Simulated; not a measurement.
# AlGaC (triplet): correlated methods under varied settings, part 2 of 2

Gaussian basis; the settings change from run to run. The steps go on from the part before.

**7. MP2 on UHF/def2-SVP**

in.yaml reads:

```yaml
crystal:
  periodic: [false, false, false]
  atoms:
    - {symbol: Al, position_ang: [0.000000, 0.000000, 2.440782]}
    - {symbol: Ga, position_ang: [0.000000, 0.000000, -0.252482]}
    - {symbol: C, position_ang: [0.000000, 0.000000, -2.188300]}
basis:
  gaussian: {orbitals: def2-SVP}
magnetization: {spin_polarized: true, initial_magnetization: 2}
correlation: {method: mp2, electrons: valence}
output: {forces: true}
```

On the command line:

```console
> dft run in.yaml --threads 1 --pin off --events-out ev --progress --plain --max-ram 2393MiB
```

What it wrote:

```text
Functional definition: HF
  name "HF"
  cite "Fock, Z. Phys. 61, 126 (1930) doi:10.1007/BF01340294"
  parent pbe
  exchange = exact_x
  correlation = 0
621 factors; integrals over basis functions are off by at most 9.6e-4 eV
mean field evaluation 1: about -59925.2700 eV, gradient 2.4e1 eV
mean field evaluation 2: about -59925.2805 eV, gradient 2.4e1 eV
mean field evaluation 4: about -59930.8699 eV, gradient 5.0e0 eV
mean field evaluation 8: about -59932.9964 eV, gradient 1.9e0 eV
mean field evaluation 16: about -59933.1927 eV, gradient 3.4e-2 eV
mean field evaluation 32: about -59933.1927 eV, gradient 7.9e-2 eV
mean field evaluation 64: about -59933.1912 eV, gradient 1.9e-1 eV
mean field evaluation 96: about -59932.4238 eV, gradient 3.5e0 eV
mean field evaluation 128: about -59932.2478 eV, gradient 4.6e-1 eV
mean field evaluation 160: about -59928.8032 eV, gradient 9.8e0 eV
mean field evaluation 192: about -59929.2716 eV, gradient 2.6e0 eV
mean field evaluation 224: about -59932.3185 eV, gradient 7.0e0 eV
mean field evaluation 256: about -59933.1881 eV, gradient 2.1e-1 eV
mean field -59933.19276495 eV, -2202.5042099348 hartree, gradient 3.5e-6 eV, S^2 2.934748; 16 other end points of the search recorded, 0 dependent functions left out
15 core orbitals not correlated: weight in the atoms' cores, before any rotation towards them, 1.000 or more for the frozen orbitals, at most 0.000 for the correlated occupied ones
reference -59933.19276495 eV, -2202.5042099348 hartree; 11, 9 occupied and 38, 40 virtual orbitals, 621 factors
second order -7.88727761 eV of doubles, -0.00000000 eV of singles
the calculation of the forces begins
Total energy: -59941.08004256 eV, -2202.7940620406 hartree
Atom 0 at     0.000000     0.000000     2.440782 Å, force    -0.000000     0.000000    -0.377911 eV/Å
Atom 1 at     0.000000     0.000000    -0.252482 Å, force     0.000000     0.000000     0.175148 eV/Å
Atom 2 at     0.000000     0.000000    -2.188300 Å, force    -0.000000    -0.000000     0.202763 eV/Å
Dipole moment:    -0.000000     0.000000     0.525873 e Å
```

Wall time 11 s (1 thread of Arm Neoverse V2, shared host).

From the report: ⟨S²⟩ of the determinant 2.935 (pure triplet: 2.00). The determinant is far from a pure spin state, so its energy mixes those of several spin states (harmless only where they are near-degenerate, as at dissociation).

**8. BCCD on UHF/def2-SVP**

in.yaml: that of step 7 with these lines changed.

```diff
@@ -9,3 +9,4 @@
 magnetization: {spin_polarized: true, initial_magnetization: 2}
-correlation: {method: mp2, electrons: valence}
+correlation: {method: bccd, electrons: outside_noble_gas, diis_vectors: 1}
+scf: {lower_state_search: full}
 output: {forces: true}
```

Launched as before.

What it wrote:

```text
Functional definition: HF
  name "HF"
  cite "Fock, Z. Phys. 61, 126 (1930) doi:10.1007/BF01340294"
  parent pbe
  exchange = exact_x
  correlation = 0
621 factors; integrals over basis functions are off by at most 9.6e-4 eV
mean field evaluation 1: about -59925.2700 eV, gradient 2.4e1 eV
mean field evaluation 2: about -59925.2805 eV, gradient 2.4e1 eV
mean field evaluation 4: about -59930.8699 eV, gradient 5.0e0 eV
mean field evaluation 8: about -59932.9964 eV, gradient 1.9e0 eV
mean field evaluation 16: about -59933.1927 eV, gradient 3.4e-2 eV
mean field evaluation 32: about -59933.1927 eV, gradient 7.9e-2 eV
mean field evaluation 64: about -59933.1907 eV, gradient 1.1e-1 eV
mean field evaluation 96: about -59933.1912 eV, gradient 1.9e-1 eV
mean field evaluation 128: about -59932.4238 eV, gradient 3.5e0 eV
mean field evaluation 160: about -59932.2478 eV, gradient 4.6e-1 eV
mean field evaluation 192: about -59928.8032 eV, gradient 9.8e0 eV
mean field evaluation 224: about -59929.2716 eV, gradient 2.6e0 eV
mean field evaluation 256: about -59932.3185 eV, gradient 7.0e0 eV
mean field evaluation 288: about -59890.2278 eV, gradient 1.5e2 eV
mean field evaluation 320: about -59932.1785 eV, gradient 4.3e-4 eV
mean field evaluation 352: about -59928.5644 eV, gradient 3.7e-1 eV
mean field evaluation 384: about -59929.3303 eV, gradient 8.9e-2 eV
mean field evaluation 416: about -59931.0719 eV, gradient 7.7e-1 eV
mean field evaluation 448: about -59931.7618 eV, gradient 4.7e0 eV
mean field evaluation 480: about -59932.9777 eV, gradient 3.5e0 eV
mean field evaluation 512: about -59931.8835 eV, gradient 1.4e0 eV
mean field evaluation 544: about -59932.1037 eV, gradient 2.7e-1 eV
mean field evaluation 576: about -59931.8342 eV, gradient 1.8e0 eV
mean field evaluation 608: about -59933.1830 eV, gradient 9.0e-1 eV
mean field evaluation 640: about -59932.3042 eV, gradient 1.2e-1 eV
mean field evaluation 672: about -59931.9085 eV, gradient 1.4e0 eV
mean field evaluation 704: about -59932.2155 eV, gradient 4.0e-1 eV
mean field evaluation 736: about -59932.1181 eV, gradient 4.6e-1 eV
mean field evaluation 768: about -59931.5921 eV, gradient 9.0e-3 eV
mean field evaluation 800: about -59931.1350 eV, gradient 1.0e0 eV
mean field evaluation 832: about -59930.9926 eV, gradient 4.4e-3 eV
mean field evaluation 864: about -59931.2619 eV, gradient 3.3e-1 eV
mean field evaluation 896: about -59931.2691 eV, gradient 1.4e-3 eV
mean field evaluation 928: about -59932.1503 eV, gradient 1.1e0 eV
mean field evaluation 960: about -59932.1490 eV, gradient 1.6e0 eV
mean field evaluation 992: about -59927.9851 eV, gradient 8.8e0 eV
mean field evaluation 1024: about -59932.0775 eV, gradient 5.5e-1 eV
mean field evaluation 1056: about -59932.1495 eV, gradient 5.2e-1 eV
mean field -59933.19276495 eV, -2202.5042099348 hartree, gradient 3.5e-6 eV, S^2 2.934748; 30 other end points of the search recorded, 0 dependent functions left out
determinant -59933.19276495 eV, -2202.5042099348 hartree, with singles and doubles -59938.21472621 eV, -2202.6887636070 hartree
determinant -59932.30660826 eV, -2202.4716442769 hartree, with singles and doubles -59937.85161952 eV, -2202.6754196822 hartree
determinant -59932.23331178 eV, -2202.4689506812 hartree, with singles and doubles -59937.95534633 eV, -2202.6792315722 hartree
determinant -59932.17849904 eV, -2202.4669363499 hartree, with singles and doubles -59938.04462377 eV, -2202.6825124579 hartree
determinant -59931.59211523 eV, -2202.4453871424 hartree, with singles and doubles -59936.38036057 eV, -2202.6213519131 hartree
determinant -59931.26914931 eV, -2202.4335183638 hartree, with singles and doubles -59936.11401144 eV, -2202.6115637632 hartree
determinant -59931.17056220 eV, -2202.4298953544 hartree, with singles and doubles -59935.99807895 eV, -2202.6073033228 hartree
determinant -59930.99259017 eV, -2202.4233550029 hartree, with singles and doubles -59936.43877061 eV, -2202.6234984427 hartree
determinant -59933.19276495 eV, -2202.5042099348 hartree, with singles and doubles -59938.24083397 eV, -2202.6897230494 hartree
determinant -59932.30660826 eV, -2202.4716442769 hartree, with singles and doubles -59937.96021194 eV, -2202.6794103803 hartree
determinant -59932.23331178 eV, -2202.4689506812 hartree, with singles and doubles -59938.04342901 eV, -2202.6824685511 hartree
determinant -59932.17849904 eV, -2202.4669363499 hartree, with singles and doubles -59938.04685190 eV, -2202.6825943400 hartree
20 core orbitals not correlated: weight in the atoms' cores, before any rotation towards them, 0.994 or more for the frozen orbitals, at most 0.008 for the correlated occupied ones
reference -59933.19276495 eV, -2202.5042099348 hartree; 6, 4 occupied and 38, 40 virtual orbitals, 621 factors
second order -3.84716809 eV of doubles, -0.00000000 eV of singles
cycle   1  -5.01953284 eV  change    2.9e-2 eV  update   3.6e-2
cycle   2  -5.01973650 eV  change   -2.0e-4 eV  update   8.9e-3
cycle   3  -5.01223548 eV  change    7.5e-3 eV  update   6.6e-3
cycle   4  -5.00785627 eV  change    4.4e-3 eV  update   4.8e-3
cycle   5  -5.00343095 eV  change    4.4e-3 eV  update   3.4e-3
cycle   6  -5.00389060 eV  change   -4.6e-4 eV  update   2.1e-3
cycle   7  -5.00381891 eV  change    7.2e-5 eV  update   1.7e-3
cycle   8  -5.00382995 eV  change   -1.1e-5 eV  update   1.5e-3
cycle   9  -5.00364417 eV  change    1.9e-4 eV  update   1.3e-3
cycle  10  -5.00336213 eV  change    2.8e-4 eV  update   1.1e-3
cycle  11  -5.00324580 eV  change    1.2e-4 eV  update   8.0e-4
cycle  12  -5.00314535 eV  change    1.0e-4 eV  update   6.9e-4
cycle  13  -5.00308411 eV  change    6.1e-5 eV  update   6.2e-4
cycle  14  -5.00291859 eV  change    1.7e-4 eV  update   5.6e-4
cycle  15  -5.00285559 eV  change    6.3e-5 eV  update   4.5e-4
cycle  16  -5.00277362 eV  change    8.2e-5 eV  update   3.7e-4
cycle  17  -5.00277593 eV  change   -2.3e-6 eV  update   3.2e-4
cycle  18  -5.00273358 eV  change    4.2e-5 eV  update   2.9e-4
cycle  19  -5.00270786 eV  change    2.6e-5 eV  update   2.6e-4
cycle  20  -5.00263277 eV  change    7.5e-5 eV  update   2.2e-4
cycle  21  -5.00263656 eV  change   -3.8e-6 eV  update   1.7e-4
cycle  22  -5.00261213 eV  change    2.4e-5 eV  update   1.5e-4
cycle  23  -5.00260825 eV  change    3.9e-6 eV  update   1.4e-4
cycle  24  -5.00257663 eV  change    3.2e-5 eV  update   1.3e-4
cycle  25  -5.00256862 eV  change    8.0e-6 eV  update   1.1e-4
cycle  26  -5.00254614 eV  change    2.2e-5 eV  update   8.6e-5
cycle  27  -5.00254898 eV  change   -2.8e-6 eV  update   7.3e-5
cycle  28  -5.00253941 eV  change    9.6e-6 eV  update   6.7e-5
cycle  29  -5.00253500 eV  change    4.4e-6 eV  update   6.0e-5
cycle  30  -5.00251716 eV  change    1.8e-5 eV  update   5.2e-5
cycle  31  -5.00251838 eV  change   -1.2e-6 eV  update   4.1e-5
cycle  32  -5.00251223 eV  change    6.1e-6 eV  update   3.6e-5
cycle  33  -5.00251178 eV  change    4.6e-7 eV  update   3.2e-5
cycle  34  -5.00250525 eV  change    6.5e-6 eV  update   2.9e-5
cycle  35  -5.00250320 eV  change    2.0e-6 eV  update   2.5e-5
cycle  36  -5.00249733 eV  change    5.9e-6 eV  update   2.0e-5
cycle  37  -5.00249824 eV  change   -9.0e-7 eV  update   1.7e-5
cycle  38  -5.00249611 eV  change    2.1e-6 eV  update   1.6e-5
cycle  39  -5.00249511 eV  change    1.0e-6 eV  update   1.4e-5
cycle  40  -5.00249114 eV  change    4.0e-6 eV  update   1.2e-5
cycle  41  -5.00249130 eV  change   -1.6e-7 eV  update   9.8e-6
cycle  42  -5.00248965 eV  change    1.7e-6 eV  update   8.4e-6
cycle  43  -5.00248967 eV  change   -2.2e-8 eV  update   7.5e-6
cycle  44  -5.00248827 eV  change    1.4e-6 eV  update   6.9e-6
cycle  45  -5.00248781 eV  change    4.6e-7 eV  update   6.0e-6
cycle  46  -5.00248619 eV  change    1.6e-6 eV  update   4.9e-6
cycle  47  -5.00248644 eV  change   -2.5e-7 eV  update   4.0e-6
cycle  48  -5.00248597 eV  change    4.7e-7 eV  update   3.6e-6
cycle  49  -5.00248584 eV  change    1.3e-7 eV  update   3.3e-6
cycle  50  -5.00248501 eV  change    8.2e-7 eV  update   2.9e-6
cycle  51  -5.00248483 eV  change    1.9e-7 eV  update   2.3e-6
cycle  52  -5.00248448 eV  change    3.4e-7 eV  update   2.0e-6
cycle  53  -5.00248449 eV  change   -9.0e-9 eV  update   1.7e-6
cycle  54  -5.00248425 eV  change    2.4e-7 eV  update   1.6e-6
cycle  55  -5.00248407 eV  change    1.8e-7 eV  update   1.4e-6
cycle  56  -5.00248376 eV  change    3.0e-7 eV  update   1.1e-6
cycle  57  -5.00248373 eV  change    3.7e-8 eV  update   9.2e-7
cycle  58  -5.00248364 eV  change    8.2e-8 eV  update   8.3e-7
cycle   1  -5.00248360 eV  update   6.8e-7
cycle   2  -5.00248351 eV  change    9.4e-8 eV  update   6.2e-7
cycle   3  -5.00248330 eV  change    2.1e-7 eV  update   5.4e-7
cycle   4  -5.00248328 eV  change    2.5e-8 eV  update   4.1e-7
cycle   5  -5.00248322 eV  change    5.6e-8 eV  update   3.4e-7
cycle   6  -5.00248322 eV  change   -4.7e-9 eV  update   3.0e-7
cycle   7  -5.00248318 eV  change    4.4e-8 eV  update   2.8e-7
cycle   8  -5.00248316 eV  change    2.3e-8 eV  update   2.4e-7
cycle   9  -5.00248309 eV  change    6.6e-8 eV  update   2.0e-7
cycle  10  -5.00248310 eV  change   -9.8e-9 eV  update   1.6e-7
cycle  11  -5.00248308 eV  change    2.0e-8 eV  update   1.4e-7
cycle  12  -5.00248307 eV  change    6.5e-9 eV  update   1.3e-7
cycle  13  -5.00248304 eV  change    3.8e-8 eV  update   1.2e-7
cycle  14  -5.00248303 eV  change    3.0e-9 eV  update   9.1e-8
cycle  15  -5.00248302 eV  change    1.6e-8 eV  update   7.5e-8
cycle  16  -5.00248302 eV  change   -1.1e-9 eV  update   6.5e-8
cycle  17  -5.00248301 eV  change    9.7e-9 eV  update   6.0e-8
cycle  18  -5.00248300 eV  change    5.5e-9 eV  update   5.4e-8
cycle  19  -5.00248299 eV  change    1.6e-8 eV  update   4.4e-8
cycle  20  -5.00248299 eV  change   -2.4e-9 eV  update   3.5e-8
cycle  21  -5.00248299 eV  change    4.6e-9 eV  update   3.1e-8
cycle  22  -5.00248298 eV  change    1.1e-9 eV  update   2.8e-8
cycle  23  -5.00248298 eV  change    7.8e-9 eV  update   2.5e-8
cycle  24  -5.00248298 eV  change   9.8e-10 eV  update   2.0e-8
cycle  25  -5.00248297 eV  change    3.9e-9 eV  update   1.6e-8
the calculation of the forces begins
Total energy: -59938.19524792 eV, -2202.6880477932 hartree
Atom 0 at     0.000000     0.000000     2.440782 Å, force    -0.000000     0.000000    -0.282418 eV/Å
Atom 1 at     0.000000     0.000000    -0.252482 Å, force     0.000000     0.000000     0.129909 eV/Å
Atom 2 at     0.000000     0.000000    -2.188300 Å, force    -0.000000    -0.000000     0.152509 eV/Å
Dipole moment:    -0.000000     0.000000     0.656784 e Å
```

Wall time 71 s (1 thread of Arm Neoverse V2, shared host); peak memory 0.27 GiB.

From the report: ⟨S²⟩ of the determinant 2.935 (pure triplet: 2.00); correlation -5.0025 eV; largest double amplitude 0.08. The determinant is far from a pure spin state, so its energy mixes those of several spin states (harmless only where they are near-degenerate, as at dissociation).

**9. CCSD(T)/cc-pVDZ**

in.yaml reads:

```yaml
crystal:
  periodic: [false, false, false]
  atoms:
    - {symbol: Al, position_ang: [0.000000, 0.000000, 2.440782]}
    - {symbol: Ga, position_ang: [0.000000, 0.000000, -0.252482]}
    - {symbol: C, position_ang: [0.000000, 0.000000, -2.188300]}
basis:
  gaussian: {orbitals: cc-pVDZ}
magnetization: {spin_polarized: false, initial_magnetization: 2}
hamiltonian: {xc: {name: PBE0}}
correlation: {method: ccsd_t, electrons: valence, diis_vectors: 4}
accuracy: high
scf: {lower_state_search: full}
```

Same command.

What it wrote:

```text
Functional definition: PBE0
  name "PBE0"
  cite "Adamo & Barone, J. Chem. Phys. 110, 6158 (1999) doi:10.1063/1.478522"
  cite "Perdew, Burke & Ernzerhof, Phys. Rev. Lett. 77, 3865 (1996) doi:10.1103/PhysRevLett.77.3865"
  parent pbe
  parameter a = 0.25
  parameter kappa = 0.804
  parameter beta = 0.06672455060314922
  exchange = (1 - a)*pbe_x(kappa = kappa, mu = beta*pi^2/3) + a*exact_x
  correlation = pbe_c(beta = beta)
1176 factors; integrals over basis functions are off by at most 4.4e-9 eV
mean field evaluation 1: about -59978.9235 eV, gradient 5.1e1 eV
mean field evaluation 2: about -59978.9533 eV, gradient 5.1e1 eV
mean field evaluation 4: about -59987.3701 eV, gradient 2.3e1 eV
mean field evaluation 8: about -59993.3874 eV, gradient 3.2e-1 eV
mean field evaluation 16: about -59993.3947 eV, gradient 2.2e-3 eV
mean field evaluation 32: about -59978.9235 eV, gradient 5.1e1 eV
mean field evaluation 64: about -59993.3697 eV, gradient 1.8e0 eV
mean field evaluation 96: about -59984.8556 eV, gradient 1.6e1 eV
mean field evaluation 128: about -59966.5517 eV, gradient 9.5e1 eV
mean field evaluation 160: about -59993.3262 eV, gradient 2.8e0 eV
mean field evaluation 192: about -59993.1446 eV, gradient 6.1e0 eV
mean field evaluation 224: about -59988.4444 eV, gradient 2.9e1 eV
mean field evaluation 256: about -59993.3611 eV, gradient 7.1e-1 eV
mean field evaluation 288: about -59967.6078 eV, gradient 3.8e1 eV
mean field evaluation 320: about -59966.7684 eV, gradient 9.7e1 eV
mean field evaluation 352: about -59990.3756 eV, gradient 2.5e1 eV
mean field evaluation 384: about -59993.3947 eV, gradient 4.7e-8 eV
mean field -59993.39473664 eV, -2204.7165915879 hartree, gradient 4.7e-8 eV, S^2 2.000000; 16 other end points of the search recorded, 0 dependent functions left out
unrestricted determinant -59942.33455489 eV, -2202.8401645184 hartree, S^2 2.9510
15 core orbitals not correlated: weight in the atoms' cores, before any rotation towards them, 1.000 or more for the frozen orbitals, at most 0.000 for the correlated occupied ones
reference -59940.74817258 eV, -2202.7818660440 hartree; 11, 9 occupied and 33, 35 virtual orbitals, 1176 factors
second order -6.14842231 eV of doubles, -0.46164262 eV of singles
cycle   1  -6.59354345 eV  change   -9.0e-4 eV  update   1.5e-1
cycle   2  -6.94005774 eV  change   -3.5e-1 eV  update   8.2e-2
cycle   3  -7.10861259 eV  change   -1.7e-1 eV  update   2.9e-2
cycle   4  -7.11952201 eV  change   -1.1e-2 eV  update   1.0e-2
cycle   5  -7.12149732 eV  change   -2.0e-3 eV  update   4.8e-3
cycle   6  -7.12182296 eV  change   -3.3e-4 eV  update   2.1e-3
cycle   7  -7.12028888 eV  change    1.5e-3 eV  update   1.1e-3
cycle   8  -7.12086560 eV  change   -5.8e-4 eV  update   6.0e-4
cycle   9  -7.12095918 eV  change   -9.4e-5 eV  update   2.8e-4
cycle  10  -7.12113915 eV  change   -1.8e-4 eV  update   1.5e-4
cycle  11  -7.12123366 eV  change   -9.5e-5 eV  update   9.4e-5
cycle  12  -7.12124341 eV  change   -9.7e-6 eV  update   4.3e-5
cycle  13  -7.12123823 eV  change    5.2e-6 eV  update   2.9e-5
cycle  14  -7.12123605 eV  change    2.2e-6 eV  update   1.2e-5
cycle  15  -7.12123028 eV  change    5.8e-6 eV  update   6.6e-6
cycle  16  -7.12122926 eV  change    1.0e-6 eV  update   3.9e-6
cycle  17  -7.12122977 eV  change   -5.2e-7 eV  update   2.3e-6
cycle  18  -7.12122948 eV  change    3.0e-7 eV  update   1.3e-6
cycle  19  -7.12122983 eV  change   -3.6e-7 eV  update   6.8e-7
cycle  20  -7.12123003 eV  change   -2.0e-7 eV  update   4.6e-7
cycle  21  -7.12122996 eV  change    7.7e-8 eV  update   2.4e-7
cycle  22  -7.12122999 eV  change   -3.7e-8 eV  update   1.6e-7
cycle  23  -7.12123007 eV  change   -7.4e-8 eV  update   9.7e-8
cycle  24  -7.12123001 eV  change    5.4e-8 eV  update   6.4e-8
cycle  25  -7.12122972 eV  change    2.9e-7 eV  update   1.4e-7
cycle  26  -7.12122979 eV  change   -6.9e-8 eV  update   6.9e-8
cycle  27  -7.12122974 eV  change    5.2e-8 eV  update   3.9e-8
cycle  28  -7.12122974 eV  change    7.4e-9 eV  update   2.1e-8
cycle  29  -7.12122974 eV  change  -9.0e-12 eV  update   9.9e-9
cycle  30  -7.12122974 eV  change   -1.4e-9 eV  update   4.2e-9
cycle  31  -7.12122974 eV  change   1.7e-10 eV  update   2.1e-9
perturbative correction -0.41874639 eV, -0.0153886459 hartree
Total energy: -59948.28814870 eV, -2203.0589550557 hartree
```

It took 62 s on 1 thread of Arm Neoverse V2, shared host; peak memory 0.28 GiB.

From the report: correlation -7.5400 eV; T1 0.018; largest double amplitude 0.09. The orbitals are Kohn-Sham ones, so correlation energy and T1 don't compare with those on Hartree-Fock orbitals.

**10. CISD/def2-SVPD**

in.yaml reads:

```yaml
crystal:
  periodic: [false, false, false]
  atoms:
    - {symbol: Al, position_ang: [0.000000, 0.000000, 2.440782]}
    - {symbol: Ga, position_ang: [0.000000, 0.000000, -0.252482]}
    - {symbol: C, position_ang: [0.000000, 0.000000, -2.188300]}
basis:
  gaussian: {orbitals: def2-SVPD, fitting: {mean_field: def2-universal-jkfit}}
magnetization: {spin_polarized: false, initial_magnetization: 2}
correlation: {active_space: {ras: {orbitals: [4, 2, 56], electrons: 10, max_holes: 2, max_particles: 2}, fixed_orbitals: true}}
output: {forces: true}
```

The command is unchanged.

What it wrote:

```text
Functional definition: HF
  name "HF"
  cite "Fock, Z. Phys. 61, 126 (1930) doi:10.1007/BF01340294"
  parent pbe
  exchange = exact_x
  correlation = 0
469 factors; integrals over basis functions are off by at most 2.0e-1 eV
mean field evaluation 1: about -59925.5075 eV, gradient 2.7e1 eV
mean field evaluation 2: about -59886.5707 eV, gradient 6.9e1 eV
mean field evaluation 4: about -59930.9691 eV, gradient 6.6e0 eV
mean field evaluation 8: about -59931.6647 eV, gradient 1.3e0 eV
mean field evaluation 16: about -59932.0698 eV, gradient 5.8e0 eV
mean field evaluation 32: about -59931.6942 eV, gradient 2.3e-6 eV
mean field evaluation 64: about -59932.2787 eV, gradient 4.1e-1 eV
mean field evaluation 96: about -59931.6934 eV, gradient 2.0e-1 eV
mean field evaluation 128: about -59928.0349 eV, gradient 4.7e0 eV
mean field evaluation 160: about -59931.6942 eV, gradient 7.7e-3 eV
mean field -59932.28195034 eV, -2202.4707381153 hartree, gradient 1.7e-6 eV, S^2 2.000000; 19 other end points of the search recorded, 0 dependent functions left out
reference -59932.28195034 eV, -2202.4707381153 hartree; 26, 24 occupied and 56, 58 virtual orbitals, 469 factors
state -59937.82422402 eV, -2202.6744129162 hartree
the calculation of the forces begins
Total energy: -59937.82422402 eV, -2202.6744129162 hartree
Atom 0 at     0.000000     0.000000     2.440782 Å, force    -0.000000    -0.000000     0.377296 eV/Å
Atom 1 at     0.000000     0.000000    -0.252482 Å, force     0.000000     0.000000    -0.502455 eV/Å
Atom 2 at     0.000000     0.000000    -2.188300 Å, force    -0.000000    -0.000000     0.125160 eV/Å
Dipole moment:     0.000000    -0.000000     1.291803 e Å
```

Wall time 27 s (1 thread of Arm Neoverse V2, shared host); peak memory 0.48 GiB.

From the report: 116,656 determinants.

**11. The runs in one table**

```tsv
level	correlated	functions	energy (eV)	time
CCSDT on UHF/6-31G	outside noble gas	51	-59937.0998	12 s
NEVPT2(2,3)/STO-3G (excited root 1 of an average)	outside noble gas	32	-59244.0139	16 s
BCCD on ROHF/cc-pVDZ	outside noble gas	59	-59947.3554	6.5 s
MP2 on ROHF/cc-pVDZ	outside noble gas	59	-59946.2748	11 s
CCSD on ROHF/cc-pVDZ	outside noble gas	59	-59947.3890	39 s
MP2 on UHF/def2-SVP	valence	64	-59941.0800	11 s
BCCD on UHF/def2-SVP	outside noble gas	64	-59938.1952	71 s
CCSD(T)/cc-pVDZ (on PBE0 orbitals)	valence	59	-59948.2881	62 s
CISD/def2-SVPD	outside noble gas	82	-59937.8242	27 s
```

**12. Results**

This closing draws on all 2 parts.

```
quantity                        value
    runs                            9
quickest  BCCD on ROHF/cc-pVDZ, 6.5 s
 slowest   BCCD on UHF/def2-SVP, 71 s
```

**Reading.** Total energies in different bases, with other cores or another treatment of relativity can't be set against each other. BCCD on UHF/def2-SVP took 11 times as long as BCCD on ROHF/cc-pVDZ; the jobs differ in more than the method.
